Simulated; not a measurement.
# The first electron to leave Zr⁹⁺

Aim: remove one electron from each of the outer sub-shells of Zr⁹⁺ ([Ar] 3d10 4s2 4p1) in turn, let the ion relax, and find the cheapest removal. The parent's configuration is the lowest that an earlier search found at this level.

Program: a radial shooting solver on a logarithmic mesh, Libxc functionals. Level of theory: scalar-relativistic Kohn-Sham, BLYP, spin-polarised, spherical densities, finite nucleus; open shells are filled with parallel spins first. These are calculated values, not measurements, unless marked.

3 further runs of the same task are left out: 3 set aside as unsound or not needed.

## 1. What is computed

* element: zirconium (Z = 40)
* charge: +9
* electrons: 31
* configuration: [Ar] 3d10 4s2 4p1
* nuclear rms radius: 4.2694 fm

Outer shells as boxes (Hund's rule):

Zr⁹⁺
```
[Ar] core
3d [↑↓][↑↓][↑↓][↑↓][↑↓]
4s [↑↓]
4p [↑ ][  ][  ]
```

In the logs a row gives level, spin channel, occupation and eigenvalue; Etot, Ekin, Encl (electron-nucleus), Eh (Hartree) and Exc are energies, all in hartree; err is the last residual, it the number of iterations.

## 2. The parent, Zr⁹⁺

From an earlier run at this level the parent has E = -3574.958379 hartree and these outer levels (eV):

```csv
level,occupation,energy (eV)
3p up,3,-469.30
3p down,3,-469.01
3d up,5,-326.47
3d down,5,-326.15
4s up,1,-187.91
4s down,1,-185.81
4p up,1,-162.02
4p down,0,-159.91
```

## 3. Remove 4p: [Ar] 3d10 4s2

The run's settings:

```text
Z 40
configuration [Ar] 3d10 4s2
relativity scalar-relativistic
functional b88,lyp
spin polarised
nucleus finite rms 4.2694 fm
c 137.035999084
```

Standard output:

```text
1s      1   1.0000        -662.03701423
2s      1   1.0000         -97.46948106
2p      1   3.0000         -87.67885838
3s      1   1.0000         -21.34344524
3p      1   3.0000         -18.14390513
3d      1   5.0000         -12.89417395
4s      1   1.0000          -7.59822851
1s      2   1.0000        -662.03701423
2s      2   1.0000         -97.46948106
2p      2   3.0000         -87.67885838
3s      2   1.0000         -21.34344524
3p      2   3.0000         -18.14390513
3d      2   5.0000         -12.89417395
4s      2   1.0000          -7.59822851
Etot -3568.668995895364
Ekin 3670.384121187852
Encl -8390.53918259262
Eh 1260.4269311111439
Exc -108.94086560173969
err 1.3318133359223412e-09
it 16
```

E − E(parent) = 171.14 eV.

## 4. Remove 4s: [Ar] 3d10 4s1 4p1

Input: that of step 3 with these lines changed.

```diff
@@ -1,3 +1,3 @@
 Z 40
-configuration [Ar] 3d10 4s2
+configuration [Ar] 3d10 4s1 4p1
 relativity scalar-relativistic
```

Standard output:

```text
1s      1   1.0000        -662.07551348
2s      1   1.0000         -97.50893012
2p      1   3.0000         -87.71814564
3s      1   1.0000         -21.39200844
3p      1   3.0000         -18.19306883
3d      1   5.0000         -12.94399282
4s      1   1.0000          -7.69195536
4p      1   1.0000          -6.71542136
1s      2   1.0000        -662.05839804
2s      2   1.0000         -97.49786679
2p      2   3.0000         -87.70404361
3s      2   1.0000         -21.36861777
3p      2   3.0000         -18.16747060
3d      2   5.0000         -12.91667796
4s      2   0.0000          -7.53855311
4p      2   0.0000          -6.56459583
Etot -3567.7791087167416
Ekin 3669.4026435993596
Encl -8387.579561720391
Eh 1259.3715433594941
Exc -108.97373395520478
err 6.179459930706082e-09
it 19
```

E − E(parent) = 195.36 eV.

## 5. Remove 3d: [Ar] 3d9 4s2 4p1

The run's settings:

```text
Z 40
configuration [Ar] 3d9 4s2 4p1
relativity scalar-relativistic
functional b88,lyp
spin polarised
nucleus finite rms 4.2694 fm
c 137.035999084
```

Standard output:

```text
1s      1   1.0000        -662.94097733
2s      1   1.0000         -98.47930173
2p      1   3.0000         -88.68028769
3s      1   1.0000         -22.08028937
3p      1   3.0000         -18.87834507
3d      1   5.0000         -13.66283709
4s      1   1.0000          -7.86213858
4p      1   1.0000          -6.86898551
1s      2   1.0000        -662.93233936
2s      2   1.0000         -98.41957764
2p      2   3.0000         -88.63119620
3s      2   1.0000         -21.99643278
3p      2   3.0000         -18.79295963
3d      2   4.0000         -13.56911945
4s      2   1.0000          -7.76630823
4p      2   0.0000          -6.77399963
Etot -3562.1894695108954
Ekin 3664.0632357489317
Encl -8355.913176580674
Eh 1237.4678562769143
Exc -107.80738495606732
err 6.988197209474877e-09
it 18
```

E − E(parent) = 347.46 eV.

## 6. Remove 3p: [Ne] 3s2 3p5 3d10 4s2 4p1

The run's settings:

```text
Z 40
configuration [Ne] 3s2 3p5 3d10 4s2 4p1
relativity scalar-relativistic
functional b88,lyp
spin polarised
nucleus finite rms 4.2694 fm
c 137.035999084
```

Standard output:

```text
1s      1   1.0000        -663.16950347
2s      1   1.0000         -98.41176159
2p      1   3.0000         -88.65326992
3s      1   1.0000         -22.06952305
3p      1   3.0000         -18.86853404
3d      1   5.0000         -13.62530127
4s      1   1.0000          -7.86092394
4p      1   1.0000          -6.86777248
1s      2   1.0000        -663.12094888
2s      2   1.0000         -98.38206934
2p      2   3.0000         -88.60545159
3s      2   1.0000         -21.97277364
3p      2   2.0000         -18.77100655
3d      2   5.0000         -13.53889637
4s      2   1.0000          -7.76585316
4p      2   0.0000          -6.77366662
Etot -3556.9652561487937
Ekin 3658.5380093793265
Encl -8345.551535955397
Eh 1237.7292478461989
Exc -107.6809774189214
err 5.860183459379195e-09
it 18
```

E − E(parent) = 489.62 eV.

## 7. All runs together

```csv
case,final configuration,Δ-SCF (eV),−ε of the level emptied (eV)
remove 4p,[Ar] 3d10 4s2,171.14,162.02
remove 4s,[Ar] 3d10 4s1 4p1,195.36,185.81
remove 3d,[Ar] 3d9 4s2 4p1,347.46,326.15
remove 3p,[Ne] 3s2 3p5 3d10 4s2 4p1,489.62,469.01
```

What this shows: The 4p electron leaves first, at 171.14 eV; the next cheapest, 4s, costs 195.36 eV. 4p is also the highest occupied level of the parent. NIST lists 172.02 eV (semi-empirical), between the same two configurations. Open shells are spherical and high-spin; term and fine-structure splittings are not resolved.

Timing: 5 timed runs behind this took 0.11 to 0.14 s of wall time each (median 0.14 s), on one thread (processor not recorded).
